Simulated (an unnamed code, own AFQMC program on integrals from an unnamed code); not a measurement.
# AlGa (singlet): quantum Monte Carlo beside coupled cluster at distance Al1–Ga2 = 3.593 Å, cc-pVDZ

Aim: compute AlGa (singlet) with auxiliary-field quantum Monte Carlo on the same integrals as coupled cluster, and set the energies side by side.

Program: unnamed code, Gaussian basis, and an in-house AFQMC program on its integrals; all values are calculated. Level of theory: cc-pVDZ, frozen cores. These are calculated values, not measurements.

Plan: Full CI; PBE (unrestricted); CCSD(T) on RHF; Full CI; r2SCAN (unrestricted); CCSDT(Q) on RHF; PBE0 (unrestricted); CCSDTQ on RHF; B3LYP (unrestricted); wB97M-V (unrestricted); B2PLYP (unrestricted); Phaseless AFQMC, CISD trial on RHF; UHF; CCSD(T) on UHF; Full CI; Full CI (triplet); CCSDT(Q) on UHF; CCSDTQ on UHF; Phaseless AFQMC, CISD trial on UHF; Phaseless AFQMC, first-order trial on UHF.

10 further runs of the same task are left out: 10 that didn't finish.

### Step 1. The geometry

The geometry derives from a PBE0/def2-TZVP stationary point (not a proven minimum). One bond is set to the value named and the two fragments are kept rigid. No spin-orbit coupling is included. The filled d shell of Ga may be among the frozen orbitals whatever the setting's name suggests; the logs give the count.

2 atoms, charge 0, spin multiplicity 1.

Atoms are counted from 1 here; the program's logs count them from 0.

No contacts short enough for the rule that draws bonds.

### Step 2. Full CI

The input, in.yaml:

```yaml
crystal:
  periodic: [false, false, false]
  atoms:
    - {symbol: Al, position_ang: [0.000000, 0.000000, 0.000000]}
    - {symbol: Ga, position_ang: [0.000000, 0.000000, 3.593000]}
basis:
  gaussian: {orbitals: cc-pVDZ}
correlation: {method: fci, electrons: outside_noble_gas}
```

Command:

```console
$ dft run in.yaml --threads 1 --pin off --events-out ev --progress --plain --max-ram 24576MiB --backend cuda --devices 0, --max-vram 18GiB
```

Log, cut to the lines that bear on the results:

```text
Functional definition: HF
  name "HF"
  cite "Fock, Z. Phys. 61, 126 (1930) doi:10.1007/BF01340294"
  parent pbe
[...]
840 factors; integrals over basis functions are off by at most 2.3e-7 eV
[...]
mean field -58914.27193531 eV, -2165.0595600949 hartree, gradient 2.0e-6 eV, S^2 0.000000; 2 other end points of the search recorded, 0 dependent functions left out; unrestricted orbitals would lower it
19 core orbitals not correlated: weight in the atoms' cores, before any rotation towards them, 1.000 or more for the frozen orbitals, at most 0.000 for the correlated occupied ones
reference -58914.27193531 eV, -2165.0595600949 hartree; 3, 3 occupied and 23, 23 virtual orbitals, 840 factors
state -58917.63268307 eV, -2165.1830652970 hartree
Total energy: -58917.63268307 eV, -2165.1830652970 hartree
```

Wall time 24 s (1 × NVIDIA H100 80GB HBM3 with 1 thread of AMD EPYC 7R13 (Zen 3), shared host); peak host memory 1.6 GiB.

From the report: 1,690,944 determinants, symmetry A1.

### Step 3. PBE (unrestricted)

Edit in.yaml of step 2 so:

```diff
@@ -7,2 +7,4 @@
   gaussian: {orbitals: cc-pVDZ}
-correlation: {method: fci, electrons: outside_noble_gas}
+magnetization: {spin_polarized: true, initial_magnetization: 0}
+hamiltonian: {xc: {name: PBE}}
+output: {orbitals: {seedname: orbitals}}
```

Command:

```console
$ dft run in.yaml --threads 1 --pin off --events-out ev --progress --plain --max-ram 8192MiB --backend cpu
```

Log, cut to the lines that bear on the results:

```text
Functional definition: PBE
  name "PBE"
  cite "Perdew, Burke & Ernzerhof, Phys. Rev. Lett. 77, 3865 (1996) doi:10.1103/PhysRevLett.77.3865"
  parent pbe
[...]
506 factors; integrals over basis functions are off by at most 7.8e-4 eV
[...]
mean field -58960.15437095 eV, -2166.7457085043 hartree, gradient 7.1e-6 eV, S^2 0.839840; 21 other end points of the search recorded, 0 dependent functions left out
reference -58960.15440132 eV, -2166.7457096205 hartree; 22, 22 occupied and 23, 23 virtual orbitals, 506 factors
Total energy: -58960.15440132 eV, -2166.7457096205 hartree
```

Wall time 9 s (1 thread of AMD EPYC 7R13 (Zen 3), shared host); peak memory 1.6 GiB.

From the report: ⟨S²⟩ of the determinant 0.840 (pure singlet: 0.00). The determinant is far from a pure spin state, so its energy mixes those of several spin states (harmless only where they are near-degenerate, as at dissociation).

### Step 4. CCSD(T) on RHF

The input, in.yaml:

```yaml
crystal:
  periodic: [false, false, false]
  atoms:
    - {symbol: Al, position_ang: [0.000000, 0.000000, 0.000000]}
    - {symbol: Ga, position_ang: [0.000000, 0.000000, 3.593000]}
basis:
  gaussian: {orbitals: cc-pVDZ}
magnetization: {spin_polarized: false}
correlation: {method: ccsd_t, electrons: outside_noble_gas, hamiltonian_folder: ham}
```

Command:

```console
$ dft run in.yaml --threads 1 --pin off --events-out ev --progress --plain --max-ram 24576MiB --backend cuda --devices 0, --max-vram 18GiB
```

Log, cut to the lines that bear on the results:

```text
Functional definition: HF
  name "HF"
  cite "Fock, Z. Phys. 61, 126 (1930) doi:10.1007/BF01340294"
  parent pbe
[...]
506 factors; integrals over basis functions are off by at most 7.8e-4 eV
[...]
mean field -58914.27193634 eV, -2165.0595601328 hartree, gradient 1.7e-6 eV, S^2 0.000000; 4 other end points of the search recorded, 0 dependent functions left out; unrestricted orbitals would lower it
[...]
reference -58914.27193634 eV, -2165.0595601328 hartree; 3, 3 occupied and 23, 23 virtual orbitals, 506 factors
second order -2.21715633 eV of doubles, -0.00000000 eV of singles
cycle   1  -3.18956574 eV  change    5.5e-4 eV  update   2.7e-3
[...]
cycle   9  -3.18988418 eV  change    2.5e-6 eV  update   9.5e-7
perturbative correction -0.11399027 eV, -0.0041890650 hartree
Total energy: -58917.57581079 eV, -2165.1809752794 hartree
```

It took 9 s on 1 × NVIDIA H100 80GB HBM3 with 1 thread of AMD EPYC 7R13 (Zen 3), shared host; peak host memory 1.6 GiB.

From the report: correlation -3.3039 eV; T1 0.021; largest double amplitude 0.21.

This run also writes the integrals to the folder ham.

### Step 5. Full CI

The input, in.yaml:

```yaml
hamiltonian:
  integrals:
    folder: ../ham
correlation: {method: fci}
```

The command is unchanged.

Log:

```text
Functional definition: HF
  name "HF"
  cite "Fock, Z. Phys. 61, 126 (1930) doi:10.1007/BF01340294"
  parent pbe
  exchange = exact_x
  correlation = 0
reference -58914.27193634 eV, -2165.0595601328 hartree; 3, 3 occupied and 23, 23 virtual orbitals, 506 factors
state -58917.63267906 eV, -2165.1830651497 hartree
Total energy: -58917.63267906 eV, -2165.1830651497 hartree
```

Run time: 19 s. Hardware: 1 × NVIDIA H100 80GB HBM3 with 1 thread of AMD EPYC 7R13 (Zen 3), shared host; peak host memory 1.6 GiB.

From the report: 1,690,944 determinants.

### Step 6. r2SCAN (unrestricted)

The input, in.yaml:

```yaml
crystal:
  periodic: [false, false, false]
  atoms:
    - {symbol: Al, position_ang: [0.000000, 0.000000, 0.000000]}
    - {symbol: Ga, position_ang: [0.000000, 0.000000, 3.593000]}
basis:
  gaussian: {orbitals: cc-pVDZ}
magnetization: {spin_polarized: true, initial_magnetization: 0}
hamiltonian: {xc: {name: r2SCAN}}
```

Command:

```console
$ dft run in.yaml --threads 1 --pin off --events-out ev --progress --plain --max-ram 8192MiB --backend cpu
```

Log, cut to the lines that bear on the results:

```text
Functional definition: r2SCAN
  name "r2SCAN"
  cite "Furness, Kaplan, Ning, Perdew & Sun, J. Phys. Chem. Lett. 11, 8208 (2020) doi:10.1021/acs.jpclett.0c02405"
  cite "Furness, Kaplan, Ning, Perdew & Sun, J. Phys. Chem. Lett. 11, 9248 (2020) doi:10.1021/acs.jpclett.0c03077"
  parent r2scan
[...]
506 factors; integrals over basis functions are off by at most 7.8e-4 eV
[...]
mean field -58970.34006438 eV, -2167.1200258339 hartree, gradient 3.6e-6 eV, S^2 0.932638; 21 other end points of the search recorded, 0 dependent functions left out
reference -58970.34007810 eV, -2167.1200263379 hartree; 22, 22 occupied and 23, 23 virtual orbitals, 506 factors
Total energy: -58970.34007810 eV, -2167.1200263379 hartree
```

Wall time 23 s (1 thread of AMD EPYC 7R13 (Zen 3), shared host); peak memory 1.6 GiB.

From the report: ⟨S²⟩ of the determinant 0.933 (pure singlet: 0.00). The determinant is far from a pure spin state, so its energy mixes those of several spin states (harmless only where they are near-degenerate, as at dissociation).

### Step 7. CCSDT(Q) on RHF

Edit in.yaml of step 6 so:

```diff
@@ -7,3 +7,3 @@
   gaussian: {orbitals: cc-pVDZ}
-magnetization: {spin_polarized: true, initial_magnetization: 0}
-hamiltonian: {xc: {name: r2SCAN}}
+magnetization: {spin_polarized: false}
+correlation: {method: ccsdt_q, electrons: outside_noble_gas}
```

Command:

```console
$ dft run in.yaml --threads 1 --pin off --events-out ev --progress --plain --max-ram 24576MiB --backend cuda --devices 0, --max-vram 18GiB
```

Log, cut to the lines that bear on the results:

```text
Functional definition: HF
  name "HF"
  cite "Fock, Z. Phys. 61, 126 (1930) doi:10.1007/BF01340294"
  parent pbe
[...]
840 factors; integrals over basis functions are off by at most 2.3e-7 eV
[...]
mean field -58914.27193531 eV, -2165.0595600949 hartree, gradient 2.0e-6 eV, S^2 0.000000; 4 other end points of the search recorded, 0 dependent functions left out; unrestricted orbitals would lower it
[...]
reference -58914.27193531 eV, -2165.0595600949 hartree; 3, 3 occupied and 23, 23 virtual orbitals, 840 factors
second order -2.21718641 eV of doubles, -0.00000000 eV of singles
cycle   1  -2.80612858 eV  change   -5.9e-1 eV  update   1.0e-1
[...]
cycle  23  -3.34354621 eV  change    2.6e-7 eV  update   3.5e-7
perturbative correction -0.01192298 eV, -0.0004381616 hartree
Total energy: -58917.62740451 eV, -2165.1828713135 hartree
```

Run time: 9 s. Hardware: 1 × NVIDIA H100 80GB HBM3 with 1 thread of AMD EPYC 7R13 (Zen 3), shared host; peak host memory 1.6 GiB.

From the report: correlation -3.3555 eV; T1 0.023; largest double amplitude 0.24.

### Step 8. PBE0 (unrestricted)

The input, in.yaml:

```yaml
crystal:
  periodic: [false, false, false]
  atoms:
    - {symbol: Al, position_ang: [0.000000, 0.000000, 0.000000]}
    - {symbol: Ga, position_ang: [0.000000, 0.000000, 3.593000]}
basis:
  gaussian: {orbitals: cc-pVDZ}
magnetization: {spin_polarized: true, initial_magnetization: 0}
hamiltonian: {xc: {name: PBE0}}
output: {orbitals: {seedname: orbitals}}
```

Command:

```console
$ dft run in.yaml --threads 1 --pin off --events-out ev --progress --plain --max-ram 8192MiB --backend cpu
```

Log, cut to the lines that bear on the results:

```text
Functional definition: PBE0
  name "PBE0"
  cite "Adamo & Barone, J. Chem. Phys. 110, 6158 (1999) doi:10.1063/1.478522"
  cite "Perdew, Burke & Ernzerhof, Phys. Rev. Lett. 77, 3865 (1996) doi:10.1103/PhysRevLett.77.3865"
  parent pbe
[...]
506 factors; integrals over basis functions are off by at most 7.8e-4 eV
[...]
mean field -58961.64944944 eV, -2166.8006516254 hartree, gradient 1.4e-5 eV, S^2 0.809157; 12 other end points of the search recorded, 0 dependent functions left out
reference -58961.64947203 eV, -2166.8006524556 hartree; 22, 22 occupied and 23, 23 virtual orbitals, 506 factors
Total energy: -58961.64947203 eV, -2166.8006524556 hartree
```

Wall time 7.5 s (1 thread of AMD EPYC 7R13 (Zen 3), shared host); peak memory 1.6 GiB.

From the report: ⟨S²⟩ of the determinant 0.809 (pure singlet: 0.00). The determinant is far from a pure spin state, so its energy mixes those of several spin states (harmless only where they are near-degenerate, as at dissociation).

### Step 9. CCSDTQ on RHF

The input, in.yaml:

```yaml
crystal:
  periodic: [false, false, false]
  atoms:
    - {symbol: Al, position_ang: [0.000000, 0.000000, 0.000000]}
    - {symbol: Ga, position_ang: [0.000000, 0.000000, 3.593000]}
basis:
  gaussian: {orbitals: cc-pVDZ}
magnetization: {spin_polarized: false}
correlation: {method: ccsdtq, electrons: outside_noble_gas}
```

Command:

```console
$ dft run in.yaml --threads 1 --pin off --events-out ev --progress --plain --max-ram 24576MiB --backend cuda --devices 0, --max-vram 18GiB
```

Log, cut to the lines that bear on the results:

```text
Functional definition: HF
  name "HF"
  cite "Fock, Z. Phys. 61, 126 (1930) doi:10.1007/BF01340294"
  parent pbe
[...]
840 factors; integrals over basis functions are off by at most 2.3e-7 eV
[...]
mean field -58914.27193531 eV, -2165.0595600949 hartree, gradient 2.0e-6 eV, S^2 0.000000; 4 other end points of the search recorded, 0 dependent functions left out; unrestricted orbitals would lower it
[...]
reference -58914.27193531 eV, -2165.0595600949 hartree; 3, 3 occupied and 23, 23 virtual orbitals, 840 factors
second order -2.21718641 eV of doubles, -0.00000000 eV of singles
cycle   1  -2.80613026 eV  change   -5.9e-1 eV  update   1.0e-1
[...]
cycle  22  -3.35987933 eV  change    4.0e-7 eV  update   4.6e-7
Total energy: -58917.63181464 eV, -2165.1830333829 hartree
```

It took 9 s on 1 × NVIDIA H100 80GB HBM3 with 1 thread of AMD EPYC 7R13 (Zen 3), shared host; peak host memory 1.6 GiB.

From the report: correlation -3.3599 eV; T1 0.023; largest double amplitude 0.24.

### Step 10. B3LYP (unrestricted)

Edit in.yaml of step 9 so:

```diff
@@ -7,3 +7,3 @@
   gaussian: {orbitals: cc-pVDZ}
-magnetization: {spin_polarized: false}
-correlation: {method: ccsdtq, electrons: outside_noble_gas}
+magnetization: {spin_polarized: true, initial_magnetization: 0}
+hamiltonian: {xc: {name: B3LYP}}
```

Command:

```console
$ dft run in.yaml --threads 1 --pin off --events-out ev --progress --plain --max-ram 8192MiB --backend cpu
```

Log, cut to the lines that bear on the results:

```text
Functional definition: B3LYP
  name "B3LYP"
  cite "Stephens, Devlin, Chabalowski & Frisch, J. Phys. Chem. 98, 11623 (1994) doi:10.1021/j100096a001"
  cite "Becke, Phys. Rev. A 38, 3098 (1988) doi:10.1103/PhysRevA.38.3098"
  cite "Lee, Yang & Parr, Phys. Rev. B 37, 785 (1988) doi:10.1103/PhysRevB.37.785"
  cite "Vosko, Wilk & Nusair, Can. J. Phys. 58, 1200 (1980) doi:10.1139/p80-159"
[...]
506 factors; integrals over basis functions are off by at most 7.8e-4 eV
[...]
mean field -58973.74930987 eV, -2167.2453132947 hartree, gradient 1.1e-5 eV, S^2 0.775125; 23 other end points of the search recorded, 0 dependent functions left out
reference -58973.74949707 eV, -2167.2453201740 hartree; 22, 22 occupied and 23, 23 virtual orbitals, 506 factors
Total energy: -58973.74949707 eV, -2167.2453201740 hartree
```

Run time: 9.5 s. Hardware: 1 thread of AMD EPYC 7R13 (Zen 3), shared host; peak memory 1.6 GiB.

From the report: ⟨S²⟩ of the determinant 0.775 (pure singlet: 0.00). The determinant is far from a pure spin state, so its energy mixes those of several spin states (harmless only where they are near-degenerate, as at dissociation).

### Step 11. wB97M-V (unrestricted)

Edit in.yaml of step 10 so:

```diff
@@ -8,2 +8,3 @@
 magnetization: {spin_polarized: true, initial_magnetization: 0}
-hamiltonian: {xc: {name: B3LYP}}
+hamiltonian: {xc: {name: wB97M-V}}
+output: {orbitals: {seedname: orbitals}}
```

Same command.

Log, cut to the lines that bear on the results:

```text
Functional definition: wB97M-V
  name "wB97M-V"
  cite "Mardirossian & Head-Gordon, J. Chem. Phys. 144, 214110 (2016) doi:10.1063/1.4952647"
  cite "Becke, J. Chem. Phys. 107, 8554 (1997) doi:10.1063/1.475007"
  cite "Vydrov & Van Voorhis, J. Chem. Phys. 133, 244103 (2010) doi:10.1063/1.3521275"
  # Of w^i u^j: cxij and so on, Table III.
[...]
  gx(w, u) = 1 - cx + cx01*u + cx10*w
[...]
506 factors; integrals over basis functions are off by at most 7.8e-4 eV
149 factors; integrals over basis functions are off by at most 2.2e-5 eV
[...]
mean field -58968.34708862 eV, -2167.0467853256 hartree, gradient 4.0e-6 eV, S^2 0.109580; 6 other end points of the search recorded, 0 dependent functions left out
reference -58968.34712291 eV, -2167.0467865856 hartree; 22, 22 occupied and 23, 23 virtual orbitals, 506 factors
Total energy: -58968.34712291 eV, -2167.0467865856 hartree
```

Wall time 24 s (1 thread of AMD EPYC 7R13 (Zen 3), shared host); peak memory 1.6 GiB.

From the report: ⟨S²⟩ of the determinant 0.110 (pure singlet: 0.00).

### Step 12. B2PLYP (unrestricted)

Edit in.yaml of step 11 so:

```diff
@@ -8,3 +8,3 @@
 magnetization: {spin_polarized: true, initial_magnetization: 0}
-hamiltonian: {xc: {name: wB97M-V}}
-output: {orbitals: {seedname: orbitals}}
+hamiltonian: {xc: {name: B2PLYP}}
+correlation: {electrons: outside_noble_gas}
```

Launched as before.

Log, cut to the lines that bear on the results:

```text
Functional definition: B2PLYP
  name "B2PLYP"
  cite "Grimme, J. Chem. Phys. 124, 034108 (2006) doi:10.1063/1.2148954"
  cite "Becke, Phys. Rev. A 38, 3098 (1988) doi:10.1103/PhysRevA.38.3098"
  cite "Lee, Yang & Parr, Phys. Rev. B 37, 785 (1988) doi:10.1103/PhysRevB.37.785"
[...]
506 factors; integrals over basis functions are off by at most 7.8e-4 eV
[...]
mean field -58956.37794586 eV, -2166.6069274422 hartree, gradient 1.9e-6 eV, S^2 0.811062; 11 other end points of the search recorded, 0 dependent functions left out
19 core orbitals not correlated: weight in the atoms' cores, before any rotation towards them, 1.000 or more for the frozen orbitals, at most 0.000 for the correlated occupied ones
reference -58956.37806366 eV, -2166.6069317711 hartree; 3, 3 occupied and 23, 23 virtual orbitals, 506 factors
second order -2.70751952 eV of doubles, -0.00000000 eV of singles
Total energy: -58957.10909393 eV, -2166.6337966380 hartree
```

Run time: 8 s. Hardware: 1 thread of AMD EPYC 7R13 (Zen 3), shared host; peak memory 1.6 GiB.

From the report: ⟨S²⟩ of the determinant 0.811 (pure singlet: 0.00). The determinant is far from a pure spin state, so its energy mixes those of several spin states (harmless only where they are near-degenerate, as at dissociation).

### Step 13. Phaseless AFQMC, CISD trial on RHF

It reads the integrals that the CCSD(T) run on this determinant wrote.

Command:

```console
$ afqmc ham --method phaseless --trial cisd --walkers 4000 --populations 20 --least-time 60 --time-step 0.005 --steps-per-block 50 --equilibration-blocks 28 --max-blocks 4000 --target-error 0.00015 --factor-cut 1e-05 --seed 6666 --release-times 0.24,0.51,0.99,1.62,2.4 --release-step 0.03 --release-every 3 --taylor-order 6
```

Log:

```text
orbitals 26  electrons 3 3  factors 166 of 506
reference energy -2165.05956013 Eh
CCSD correlation -0.11722619 Eh in 12 cycles, weight of the determinant in the CISD state 0.8278
energy of the start -2165.176788 Eh
 block  time / (1/Eh)  mean weight  energy / Eh
     1     0.250  0.9999  -2165.175584
     2     0.500  0.9999  -2165.175239
     3     0.750  1.0000  -2165.175390
     4     1.000  0.9999  -2165.175703
     5     1.250  1.0000  -2165.176134
     6     1.500  1.0001  -2165.176527
     7     1.750  1.0000  -2165.177056
     8     2.000  0.9999  -2165.177689
     9     2.250  0.9999  -2165.178065
    10     2.500  1.0000  -2165.178354
    11     2.750  1.0001  -2165.178521
    12     3.000  0.9999  -2165.178727
    13     3.250  1.0000  -2165.179149
    14     3.500  1.0000  -2165.179477
    15     3.750  0.9999  -2165.179727
    16     4.000  1.0000  -2165.180151
    17     4.250  0.9998  -2165.180402
    18     4.500  0.9998  -2165.180057
    19     4.750  1.0000  -2165.180327
    20     5.000  1.0000  -2165.180428
    21     5.250  1.0000  -2165.180633
    22     5.500  0.9999  -2165.180775
    23     5.750  1.0000  -2165.180257
    24     6.000  0.9999  -2165.180356
    25     6.250  0.9998  -2165.180760
    26     6.500  1.0000  -2165.180235
    27     6.750  1.0000  -2165.180515
    28     7.000  1.0001  -2165.180582
    29     7.250  0.9998  -2165.180681
    30     7.500  1.0000  -2165.180966
    31     7.750  1.0001  -2165.181200
    32     8.000  1.0000  -2165.181798
    33     8.250  1.0000  -2165.182041
    34     8.500  1.0001  -2165.181883
    35     8.750  1.0000  -2165.181743
    36     9.000  1.0000  -2165.182445
    37     9.250  1.0000  -2165.182194
    38     9.500  0.9999  -2165.181669
    39     9.750  1.0002  -2165.181320
    40    10.000  1.0000  -2165.181910
    41    10.250  1.0000  -2165.181510
    42    10.500  0.9999  -2165.181415
    43    10.750  0.9999  -2165.181625
    44    11.000  1.0000  -2165.181418
    45    11.250  0.9999  -2165.181884
    46    11.500  0.9998  -2165.181660
    47    11.750  0.9998  -2165.181234
    48    12.000  1.0001  -2165.181173
    49    12.250  1.0001  -2165.181216
    50    12.500  0.9998  -2165.181074
    51    12.750  1.0000  -2165.181535
    52    13.000  0.9997  -2165.181792
    53    13.250  0.9999  -2165.181630
    54    13.500  1.0000  -2165.181070
    55    13.750  1.0000  -2165.181573
    56    14.000  1.0001  -2165.181629
    57    14.250  0.9999  -2165.181704
    58    14.500  1.0000  -2165.181280
    59    14.750  1.0001  -2165.181614
    60    15.000  1.0000  -2165.180969
    61    15.250  1.0001  -2165.181578
    62    15.500  0.9998  -2165.181993
    63    15.750  1.0001  -2165.181767
    64    16.000  1.0000  -2165.181857
    65    16.250  1.0000  -2165.181891
    66    16.500  0.9999  -2165.182067
    67    16.750  0.9998  -2165.181575
    68    17.000  1.0000  -2165.181881
    69    17.250  0.9999  -2165.181732
    70    17.500  1.0000  -2165.181494
    71    17.750  0.9998  -2165.181627
    72    18.000  0.9998  -2165.181771
    73    18.250  1.0000  -2165.181733
    74    18.500  0.9999  -2165.181599
    75    18.750  1.0000  -2165.180932
    76    19.000  1.0000  -2165.181067
    77    19.250  1.0000  -2165.180725
    78    19.500  0.9999  -2165.180516
error from the spread of 20 populations
released: time / (1/Eh)  energy / Eh  error  mean overlap
  0.24  -2165.181693  0.000113  1.0006
  0.51  -2165.181838  0.000122  1.0009
  0.99  -2165.181920  0.000097  0.9996
  1.62  -2165.182132  0.000075  0.9995
  2.40  -2165.182264  0.000119  1.0044
energy -2165.181533 +/- 0.000104 Eh
```

Energy -58917.5910 ± 0.0028 eV. Caveats: constraint bias not in the error.

[end of part 1 of 2]
